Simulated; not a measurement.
# AlGeH (triplet): PBE, BLYP, r2SCAN, B97M-V, PBE0, B3LYP, wB97M-V, B2PLYP over vertical spin and charge gaps, def2-QZVPP, part 2 of 3

Gaussian basis; def2-QZVPP, all electrons in the functionals, frozen cores in the correlation of double hybrids and RPA. Earlier steps stand in the parts before.

**17. B97M-V, charge 1, quartet**

in.yaml reads:

```yaml
crystal:
  periodic: [false, false, false]
  atoms:
    - {symbol: Ge, position_ang: [0.000000, 0.000000, 2.125993]}
    - {symbol: Al, position_ang: [0.000000, 0.000000, -0.262451]}
    - {symbol: H, position_ang: [0.000000, 0.000000, -1.863543]}
basis:
  gaussian: {orbitals: "def2-QZVPP.json"}
total_charge: 1
magnetization: {spin_polarized: true, initial_magnetization: 3}
hamiltonian: {xc: {name: B97M-V}}
```

Launch:

```console
$ dft run in.yaml --threads 1 --pin off --events-out ev --progress --plain --max-ram 2393MiB
```

The program printed, cut to the lines that bear on the results:

```text
Functional definition: B97M-V
  name "B97M-V"
  cite "Mardirossian & Head-Gordon, J. Chem. Phys. 142, 074111 (2015) doi:10.1063/1.4907719"
  cite "Becke, J. Chem. Phys. 107, 8554 (1997) doi:10.1063/1.475007"
  cite "Vydrov & Van Voorhis, J. Chem. Phys. 133, 244103 (2010) doi:10.1063/1.3521275"
  # Of w^i u^j: cxij and so on, Table III.
[...]
  gx(w, u) = cx00 + cx01*u + cx02*u^2 + (cx10 + cx11*u)*w
[...]
  gos(w, u) = cos00 + cos01*u + cos03*u^3 + cos10*w + cos32*w^3*u^2
[...]
      + integral(e_c_pw_mod_opposite_spin*gos(b97_w_opposite, b97_u_opposite)) + vv10(b, c)
913 factors; their error is unknown
[...]
mean field -63110.35542885 eV, -2319.2627842748 hartree, gradient 4.5e-5 eV, S^2 3.752424; 0 other end points of the search recorded, 0 dependent functions left out
reference -63110.35549511 eV, -2319.2627867100 hartree; 24, 21 occupied and 165, 168 virtual orbitals, 913 factors
Total energy: -63110.35549511 eV, -2319.2627867100 hartree
```

Wall time 21 s (1 thread of Arm Neoverse V1, shared host); peak memory 0.33 GiB.

From the report: ⟨S²⟩ of the determinant 3.752 (pure quartet: 3.75).

From charge 0, triplet: +194.3 kcal/mol.

**18. PBE0, charge 0, triplet**

in.yaml, as its differences from that of step 17:

```diff
@@ -8,4 +8,4 @@
   gaussian: {orbitals: "def2-QZVPP.json"}
-total_charge: 1
-magnetization: {spin_polarized: true, initial_magnetization: 3}
-hamiltonian: {xc: {name: B97M-V}}
+magnetization: {spin_polarized: true, initial_magnetization: 2}
+hamiltonian: {xc: {name: PBE0}}
+output: {orbitals: {seedname: orbitals}}
```

Same command.

The program printed, cut to the lines that bear on the results:

```text
Functional definition: PBE0
  name "PBE0"
  cite "Adamo & Barone, J. Chem. Phys. 110, 6158 (1999) doi:10.1063/1.478522"
  cite "Perdew, Burke & Ernzerhof, Phys. Rev. Lett. 77, 3865 (1996) doi:10.1103/PhysRevLett.77.3865"
  parent pbe
[...]
1015 factors; their error is unknown
[...]
mean field -63120.84740820 eV, -2319.6483574043 hartree, gradient 2.8e-5 eV, S^2 2.006181; 0 other end points of the search recorded, 0 dependent functions left out
reference -63120.84744259 eV, -2319.6483586681 hartree; 24, 22 occupied and 165, 167 virtual orbitals, 1015 factors
Total energy: -63120.84744259 eV, -2319.6483586681 hartree
```

It took 9.5 s on 1 thread of Arm Neoverse V1, shared host; peak memory 0.44 GiB.

From the report: ⟨S²⟩ of the determinant 2.006 (pure triplet: 2.00).

**19. PBE0, charge 0, singlet**

in.yaml, as its differences from that of step 18:

```diff
@@ -8,3 +8,3 @@
   gaussian: {orbitals: "def2-QZVPP.json"}
-magnetization: {spin_polarized: true, initial_magnetization: 2}
+magnetization: {spin_polarized: true, initial_magnetization: 0}
 hamiltonian: {xc: {name: PBE0}}
```

The command is unchanged.

The program printed, cut to the lines that bear on the results:

```text
Functional definition: PBE0
  name "PBE0"
  cite "Adamo & Barone, J. Chem. Phys. 110, 6158 (1999) doi:10.1063/1.478522"
  cite "Perdew, Burke & Ernzerhof, Phys. Rev. Lett. 77, 3865 (1996) doi:10.1103/PhysRevLett.77.3865"
  parent pbe
[...]
1015 factors; their error is unknown
[...]
mean field -63120.64917467 eV, -2319.6410724563 hartree, gradient 2.4e-5 eV, S^2 1.010014; 5 other end points of the search recorded, 0 dependent functions left out
reference -63120.64920679 eV, -2319.6410736369 hartree; 23, 23 occupied and 166, 166 virtual orbitals, 1015 factors
Total energy: -63120.64920679 eV, -2319.6410736369 hartree
```

It took 55 s on 1 thread of Arm Neoverse V1, shared host; peak memory 0.61 GiB.

From the report: ⟨S²⟩ of the determinant 1.010 (pure singlet: 0.00). The determinant is far from a pure spin state, so its energy mixes those of several spin states (harmless only where they are near-degenerate, as at dissociation).

From charge 0, triplet: +4.6 kcal/mol.

**20. PBE0, charge 1, doublet**

in.yaml, as its differences from that of step 19:

```diff
@@ -8,3 +8,4 @@
   gaussian: {orbitals: "def2-QZVPP.json"}
-magnetization: {spin_polarized: true, initial_magnetization: 0}
+total_charge: 1
+magnetization: {spin_polarized: true, initial_magnetization: 1}
 hamiltonian: {xc: {name: PBE0}}
```

Launched as before.

The program printed, cut to the lines that bear on the results:

```text
Functional definition: PBE0
  name "PBE0"
  cite "Adamo & Barone, J. Chem. Phys. 110, 6158 (1999) doi:10.1063/1.478522"
  cite "Perdew, Burke & Ernzerhof, Phys. Rev. Lett. 77, 3865 (1996) doi:10.1103/PhysRevLett.77.3865"
  parent pbe
[...]
1015 factors; their error is unknown
[...]
mean field -63113.21927494 eV, -2319.3680286774 hartree, gradient 8.2e-6 eV, S^2 0.753768; 1 other end points of the search recorded, 0 dependent functions left out
reference -63113.21930727 eV, -2319.3680298655 hartree; 23, 22 occupied and 166, 167 virtual orbitals, 1015 factors
Total energy: -63113.21930727 eV, -2319.3680298655 hartree
```

Run time: 22 s. Hardware: 1 thread of Arm Neoverse V1, shared host; peak memory 0.64 GiB.

From the report: ⟨S²⟩ of the determinant 0.754 (pure doublet: 0.75).

From charge 0, triplet: +175.9 kcal/mol.

**21. PBE0, charge 1, quartet**

in.yaml, as its differences from that of step 20:

```diff
@@ -9,3 +9,3 @@
 total_charge: 1
-magnetization: {spin_polarized: true, initial_magnetization: 1}
+magnetization: {spin_polarized: true, initial_magnetization: 3}
 hamiltonian: {xc: {name: PBE0}}
```

Same command.

The program printed, cut to the lines that bear on the results:

```text
Functional definition: PBE0
  name "PBE0"
  cite "Adamo & Barone, J. Chem. Phys. 110, 6158 (1999) doi:10.1063/1.478522"
  cite "Perdew, Burke & Ernzerhof, Phys. Rev. Lett. 77, 3865 (1996) doi:10.1103/PhysRevLett.77.3865"
  parent pbe
[...]
1015 factors; their error is unknown
[...]
mean field -63112.49271344 eV, -2319.3413280349 hartree, gradient 6.6e-5 eV, S^2 3.754110; 0 other end points of the search recorded, 0 dependent functions left out
reference -63112.49274722 eV, -2319.3413292763 hartree; 24, 21 occupied and 165, 168 virtual orbitals, 1015 factors
Total energy: -63112.49274722 eV, -2319.3413292763 hartree
```

Run time: 8.5 s. Hardware: 1 thread of Arm Neoverse V1, shared host; peak memory 0.44 GiB.

From the report: ⟨S²⟩ of the determinant 3.754 (pure quartet: 3.75).

From charge 0, triplet: +192.7 kcal/mol.

**22. B3LYP, charge 0, triplet**

in.yaml, as its differences from that of step 21:

```diff
@@ -8,5 +8,3 @@
   gaussian: {orbitals: "def2-QZVPP.json"}
-total_charge: 1
-magnetization: {spin_polarized: true, initial_magnetization: 3}
-hamiltonian: {xc: {name: PBE0}}
-output: {orbitals: {seedname: orbitals}}
+magnetization: {spin_polarized: true, initial_magnetization: 2}
+hamiltonian: {xc: {name: B3LYP}}
```

Same command.

The program printed, cut to the lines that bear on the results:

```text
Functional definition: B3LYP
  name "B3LYP"
  cite "Stephens, Devlin, Chabalowski & Frisch, J. Phys. Chem. 98, 11623 (1994) doi:10.1021/j100096a001"
  cite "Becke, Phys. Rev. A 38, 3098 (1988) doi:10.1103/PhysRevA.38.3098"
  cite "Lee, Yang & Parr, Phys. Rev. B 37, 785 (1988) doi:10.1103/PhysRevB.37.785"
  cite "Vosko, Wilk & Nusair, Can. J. Phys. 58, 1200 (1980) doi:10.1139/p80-159"
[...]
996 factors; their error is unknown
[...]
mean field -63133.05064792 eV, -2320.0968181923 hartree, gradient 1.5e-5 eV, S^2 2.003198; 0 other end points of the search recorded, 0 dependent functions left out
reference -63133.05086004 eV, -2320.0968259876 hartree; 24, 22 occupied and 165, 167 virtual orbitals, 996 factors
Total energy: -63133.05086004 eV, -2320.0968259876 hartree
```

Wall time 9 s (1 thread of Arm Neoverse V1, shared host); peak memory 0.44 GiB.

From the report: ⟨S²⟩ of the determinant 2.003 (pure triplet: 2.00).

**23. B3LYP, charge 0, singlet**

in.yaml, as its differences from that of step 22:

```diff
@@ -8,3 +8,3 @@
   gaussian: {orbitals: "def2-QZVPP.json"}
-magnetization: {spin_polarized: true, initial_magnetization: 2}
+magnetization: {spin_polarized: true, initial_magnetization: 0}
 hamiltonian: {xc: {name: B3LYP}}
```

The command is unchanged.

The program printed, cut to the lines that bear on the results:

```text
Functional definition: B3LYP
  name "B3LYP"
  cite "Stephens, Devlin, Chabalowski & Frisch, J. Phys. Chem. 98, 11623 (1994) doi:10.1021/j100096a001"
  cite "Becke, Phys. Rev. A 38, 3098 (1988) doi:10.1103/PhysRevA.38.3098"
  cite "Lee, Yang & Parr, Phys. Rev. B 37, 785 (1988) doi:10.1103/PhysRevB.37.785"
  cite "Vosko, Wilk & Nusair, Can. J. Phys. 58, 1200 (1980) doi:10.1139/p80-159"
[...]
996 factors; their error is unknown
[...]
mean field -63132.91166076 eV, -2320.0917105086 hartree, gradient 1.2e-5 eV, S^2 1.006154; 5 other end points of the search recorded, 0 dependent functions left out
reference -63132.91187131 eV, -2320.0917182459 hartree; 23, 23 occupied and 166, 166 virtual orbitals, 996 factors
Total energy: -63132.91187131 eV, -2320.0917182459 hartree
```

Run time: 42 s. Hardware: 1 thread of Arm Neoverse V1, shared host; peak memory 0.49 GiB.

From the report: ⟨S²⟩ of the determinant 1.006 (pure singlet: 0.00). The determinant is far from a pure spin state, so its energy mixes those of several spin states (harmless only where they are near-degenerate, as at dissociation).

From charge 0, triplet: +3.2 kcal/mol.

**24. B3LYP, charge 1, doublet**

in.yaml, as its differences from that of step 23:

```diff
@@ -8,3 +8,4 @@
   gaussian: {orbitals: "def2-QZVPP.json"}
-magnetization: {spin_polarized: true, initial_magnetization: 0}
+total_charge: 1
+magnetization: {spin_polarized: true, initial_magnetization: 1}
 hamiltonian: {xc: {name: B3LYP}}
```

Launched as before.

The program printed, cut to the lines that bear on the results:

```text
Functional definition: B3LYP
  name "B3LYP"
  cite "Stephens, Devlin, Chabalowski & Frisch, J. Phys. Chem. 98, 11623 (1994) doi:10.1021/j100096a001"
  cite "Becke, Phys. Rev. A 38, 3098 (1988) doi:10.1103/PhysRevA.38.3098"
  cite "Lee, Yang & Parr, Phys. Rev. B 37, 785 (1988) doi:10.1103/PhysRevB.37.785"
  cite "Vosko, Wilk & Nusair, Can. J. Phys. 58, 1200 (1980) doi:10.1139/p80-159"
[...]
996 factors; their error is unknown
[...]
mean field -63125.51530669 eV, -2319.8198995098 hartree, gradient 2.5e-5 eV, S^2 0.752299; 2 other end points of the search recorded, 0 dependent functions left out
reference -63125.51552580 eV, -2319.8199075619 hartree; 23, 22 occupied and 166, 167 virtual orbitals, 996 factors
Total energy: -63125.51552580 eV, -2319.8199075619 hartree
```

Wall time 27 s (1 thread of Arm Neoverse V1, shared host); peak memory 0.64 GiB.

From the report: ⟨S²⟩ of the determinant 0.752 (pure doublet: 0.75).

From charge 0, triplet: +173.8 kcal/mol.

**25. B3LYP, charge 1, quartet**

in.yaml, as its differences from that of step 24:

```diff
@@ -9,3 +9,3 @@
 total_charge: 1
-magnetization: {spin_polarized: true, initial_magnetization: 1}
+magnetization: {spin_polarized: true, initial_magnetization: 3}
 hamiltonian: {xc: {name: B3LYP}}
```

Launched as before.

The program printed, cut to the lines that bear on the results:

```text
Functional definition: B3LYP
  name "B3LYP"
  cite "Stephens, Devlin, Chabalowski & Frisch, J. Phys. Chem. 98, 11623 (1994) doi:10.1021/j100096a001"
  cite "Becke, Phys. Rev. A 38, 3098 (1988) doi:10.1103/PhysRevA.38.3098"
  cite "Lee, Yang & Parr, Phys. Rev. B 37, 785 (1988) doi:10.1103/PhysRevB.37.785"
  cite "Vosko, Wilk & Nusair, Can. J. Phys. 58, 1200 (1980) doi:10.1139/p80-159"
[...]
996 factors; their error is unknown
[...]
mean field -63124.55100013 eV, -2319.7844618972 hartree, gradient 2.0e-5 eV, S^2 3.753817; 0 other end points of the search recorded, 0 dependent functions left out
reference -63124.55121579 eV, -2319.7844698226 hartree; 24, 21 occupied and 165, 168 virtual orbitals, 996 factors
Total energy: -63124.55121579 eV, -2319.7844698226 hartree
```

It took 11 s on 1 thread of Arm Neoverse V1, shared host; peak memory 0.43 GiB.

From the report: ⟨S²⟩ of the determinant 3.754 (pure quartet: 3.75).

From charge 0, triplet: +196.0 kcal/mol.

**26. wB97M-V, charge 0, triplet**

in.yaml, as its differences from that of step 25:

```diff
@@ -8,4 +8,4 @@
   gaussian: {orbitals: "def2-QZVPP.json"}
-total_charge: 1
-magnetization: {spin_polarized: true, initial_magnetization: 3}
-hamiltonian: {xc: {name: B3LYP}}
+magnetization: {spin_polarized: true, initial_magnetization: 2}
+hamiltonian: {xc: {name: wB97M-V}}
+output: {orbitals: {seedname: orbitals}}
```

Same command.

The program printed, cut to the lines that bear on the results:

```text
Functional definition: wB97M-V
  name "wB97M-V"
  cite "Mardirossian & Head-Gordon, J. Chem. Phys. 144, 214110 (2016) doi:10.1063/1.4952647"
  cite "Becke, J. Chem. Phys. 107, 8554 (1997) doi:10.1063/1.475007"
  cite "Vydrov & Van Voorhis, J. Chem. Phys. 133, 244103 (2010) doi:10.1063/1.3521275"
  # Of w^i u^j: cxij and so on, Table III.
[...]
  gx(w, u) = 1 - cx + cx01*u + cx10*w
[...]
      + integral(e_c_pw_mod_opposite_spin*gos(b97_w_opposite, b97_u_opposite)) + vv10(b, c)
960 factors; their error is unknown
197 factors; integrals over basis functions are off by at most 5.3e-5 eV
[...]
mean field -63127.31180914 eV, -2319.8859197572 hartree, gradient 8.5e-5 eV, S^2 2.002862; 0 other end points of the search recorded, 0 dependent functions left out
reference -63127.31185538 eV, -2319.8859214564 hartree; 24, 22 occupied and 165, 167 virtual orbitals, 960 factors
Total energy: -63127.31185538 eV, -2319.8859214564 hartree
```

It took 29 s on 1 thread of Arm Neoverse V1, shared host; peak memory 0.6 GiB.

From the report: ⟨S²⟩ of the determinant 2.003 (pure triplet: 2.00).

**27. wB97M-V, charge 0, singlet**

in.yaml, as its differences from that of step 26:

```diff
@@ -8,3 +8,3 @@
   gaussian: {orbitals: "def2-QZVPP.json"}
-magnetization: {spin_polarized: true, initial_magnetization: 2}
+magnetization: {spin_polarized: true, initial_magnetization: 0}
 hamiltonian: {xc: {name: wB97M-V}}
```

Same command.

The program printed, cut to the lines that bear on the results:

```text
Functional definition: wB97M-V
  name "wB97M-V"
  cite "Mardirossian & Head-Gordon, J. Chem. Phys. 144, 214110 (2016) doi:10.1063/1.4952647"
  cite "Becke, J. Chem. Phys. 107, 8554 (1997) doi:10.1063/1.475007"
  cite "Vydrov & Van Voorhis, J. Chem. Phys. 133, 244103 (2010) doi:10.1063/1.3521275"
  # Of w^i u^j: cxij and so on, Table III.
[...]
  gx(w, u) = 1 - cx + cx01*u + cx10*w
[...]
      + integral(e_c_pw_mod_opposite_spin*gos(b97_w_opposite, b97_u_opposite)) + vv10(b, c)
960 factors; their error is unknown
197 factors; integrals over basis functions are off by at most 5.3e-5 eV
[...]
mean field -63127.08244582 eV, -2319.8774908105 hartree, gradient 1.5e-5 eV, S^2 1.003632; 5 other end points of the search recorded, 0 dependent functions left out
reference -63127.08249222 eV, -2319.8774925157 hartree; 23, 23 occupied and 166, 166 virtual orbitals, 960 factors
Total energy: -63127.08249222 eV, -2319.8774925157 hartree
```

Wall time 93 s (1 thread of Arm Neoverse V1, shared host); peak memory 0.63 GiB.

From the report: ⟨S²⟩ of the determinant 1.004 (pure singlet: 0.00). The determinant is far from a pure spin state, so its energy mixes those of several spin states (harmless only where they are near-degenerate, as at dissociation).

From charge 0, triplet: +5.3 kcal/mol.

**28. wB97M-V, charge 1, doublet**

in.yaml, as its differences from that of step 27:

```diff
@@ -8,3 +8,4 @@
   gaussian: {orbitals: "def2-QZVPP.json"}
-magnetization: {spin_polarized: true, initial_magnetization: 0}
+total_charge: 1
+magnetization: {spin_polarized: true, initial_magnetization: 1}
 hamiltonian: {xc: {name: wB97M-V}}
```

Launched as before.

The program printed, cut to the lines that bear on the results:

```text
Functional definition: wB97M-V
  name "wB97M-V"
  cite "Mardirossian & Head-Gordon, J. Chem. Phys. 144, 214110 (2016) doi:10.1063/1.4952647"
  cite "Becke, J. Chem. Phys. 107, 8554 (1997) doi:10.1063/1.475007"
  cite "Vydrov & Van Voorhis, J. Chem. Phys. 133, 244103 (2010) doi:10.1063/1.3521275"
  # Of w^i u^j: cxij and so on, Table III.
[...]
  gx(w, u) = 1 - cx + cx01*u + cx10*w
[...]
      + integral(e_c_pw_mod_opposite_spin*gos(b97_w_opposite, b97_u_opposite)) + vv10(b, c)
960 factors; their error is unknown
197 factors; integrals over basis functions are off by at most 5.3e-5 eV
[...]
mean field -63119.92615867 eV, -2319.6145021084 hartree, gradient 9.4e-6 eV, S^2 0.751940; 1 other end points of the search recorded, 0 dependent functions left out
reference -63119.92620783 eV, -2319.6145039152 hartree; 23, 22 occupied and 166, 167 virtual orbitals, 960 factors
Total energy: -63119.92620783 eV, -2319.6145039152 hartree
```

Run time: 42 s. Hardware: 1 thread of Arm Neoverse V1, shared host; peak memory 0.62 GiB.

From the report: ⟨S²⟩ of the determinant 0.752 (pure doublet: 0.75).

From charge 0, triplet: +170.3 kcal/mol.

**29. wB97M-V, charge 1, quartet**

in.yaml, as its differences from that of step 28:

```diff
@@ -9,3 +9,3 @@
 total_charge: 1
-magnetization: {spin_polarized: true, initial_magnetization: 1}
+magnetization: {spin_polarized: true, initial_magnetization: 3}
 hamiltonian: {xc: {name: wB97M-V}}
```

The command is unchanged.

The program printed, cut to the lines that bear on the results:

```text
Functional definition: wB97M-V
  name "wB97M-V"
  cite "Mardirossian & Head-Gordon, J. Chem. Phys. 144, 214110 (2016) doi:10.1063/1.4952647"
  cite "Becke, J. Chem. Phys. 107, 8554 (1997) doi:10.1063/1.475007"
  cite "Vydrov & Van Voorhis, J. Chem. Phys. 133, 244103 (2010) doi:10.1063/1.3521275"
  # Of w^i u^j: cxij and so on, Table III.
[...]
  gx(w, u) = 1 - cx + cx01*u + cx10*w
[...]
      + integral(e_c_pw_mod_opposite_spin*gos(b97_w_opposite, b97_u_opposite)) + vv10(b, c)
960 factors; their error is unknown
197 factors; integrals over basis functions are off by at most 5.3e-5 eV
[...]
mean field -63118.90971325 eV, -2319.5771484281 hartree, gradient 3.1e-5 eV, S^2 3.756663; 0 other end points of the search recorded, 0 dependent functions left out
reference -63118.90975972 eV, -2319.5771501360 hartree; 24, 21 occupied and 165, 168 virtual orbitals, 960 factors
Total energy: -63118.90975972 eV, -2319.5771501360 hartree
```

It took 29 s on 1 thread of Arm Neoverse V1, shared host; peak memory 0.6 GiB.

From the report: ⟨S²⟩ of the determinant 3.757 (pure quartet: 3.75).

From charge 0, triplet: +193.8 kcal/mol.

**30. B2PLYP, charge 0, triplet**

in.yaml reads:

```yaml
crystal:
  periodic: [false, false, false]
  atoms:
    - {symbol: Ge, position_ang: [0.000000, 0.000000, 2.125993]}
    - {symbol: Al, position_ang: [0.000000, 0.000000, -0.262451]}
    - {symbol: H, position_ang: [0.000000, 0.000000, -1.863543]}
basis:
  gaussian: {orbitals: "def2-QZVPP.json"}
magnetization: {spin_polarized: true, initial_magnetization: 2}
hamiltonian: {xc: {name: B2PLYP}}
correlation: {electrons: outside_noble_gas}
```

The command is unchanged.

The program printed, cut to the lines that bear on the results:

```text
Functional definition: B2PLYP
  name "B2PLYP"
  cite "Grimme, J. Chem. Phys. 124, 034108 (2006) doi:10.1063/1.2148954"
  cite "Becke, Phys. Rev. A 38, 3098 (1988) doi:10.1103/PhysRevA.38.3098"
  cite "Lee, Yang & Parr, Phys. Rev. B 37, 785 (1988) doi:10.1103/PhysRevB.37.785"
[...]
1199 factors; integrals over basis functions are off by at most 1.2e-3 eV
[...]
mean field -63115.23662457 eV, -2319.4421649090 hartree, gradient 1.4e-6 eV, S^2 2.006904; 0 other end points of the search recorded, 0 dependent functions left out
19 core orbitals not correlated: weight in the atoms' cores, before any rotation towards them, 1.000 or more for the frozen orbitals, at most 0.000 for the correlated occupied ones
reference -63115.23675809 eV, -2319.4421698159 hartree; 5, 3 occupied and 165, 167 virtual orbitals, 1199 factors
second order -5.10270817 eV of doubles, -0.00000000 eV of singles
Total energy: -63116.61448930 eV, -2319.4928005038 hartree
```

Run time: 15 s. Hardware: 1 thread of Arm Neoverse V1, shared host; peak memory 0.48 GiB.

From the report: ⟨S²⟩ of the determinant 2.007 (pure triplet: 2.00).

**31. B2PLYP, charge 0, singlet**

in.yaml, as its differences from that of step 30:

```diff
@@ -8,3 +8,3 @@
   gaussian: {orbitals: "def2-QZVPP.json"}
-magnetization: {spin_polarized: true, initial_magnetization: 2}
+magnetization: {spin_polarized: true, initial_magnetization: 0}
 hamiltonian: {xc: {name: B2PLYP}}
```

Same command.

The program printed, cut to the lines that bear on the results:

```text
Functional definition: B2PLYP
  name "B2PLYP"
  cite "Grimme, J. Chem. Phys. 124, 034108 (2006) doi:10.1063/1.2148954"
  cite "Becke, Phys. Rev. A 38, 3098 (1988) doi:10.1103/PhysRevA.38.3098"
  cite "Lee, Yang & Parr, Phys. Rev. B 37, 785 (1988) doi:10.1103/PhysRevB.37.785"
[...]
1199 factors; integrals over basis functions are off by at most 1.2e-3 eV
[...]
mean field -63115.06367732 eV, -2319.4358092147 hartree, gradient 7.7e-6 eV, S^2 1.011376; 5 other end points of the search recorded, 0 dependent functions left out
19 core orbitals not correlated: weight in the atoms' cores, before any rotation towards them, 1.000 or more for the frozen orbitals, at most 0.000 for the correlated occupied ones
reference -63115.06381003 eV, -2319.4358140919 hartree; 4, 4 occupied and 166, 166 virtual orbitals, 1199 factors
second order -5.11706355 eV of doubles, -0.00000000 eV of singles
Total energy: -63116.44541719 eV, -2319.4865872185 hartree
```

Wall time 56 s (1 thread of Arm Neoverse V1, shared host); peak memory 0.51 GiB.

From the report: ⟨S²⟩ of the determinant 1.011 (pure singlet: 0.00). The determinant is far from a pure spin state, so its energy mixes those of several spin states (harmless only where they are near-degenerate, as at dissociation).

From charge 0, triplet: +3.9 kcal/mol.

[end of part 2 of 3]
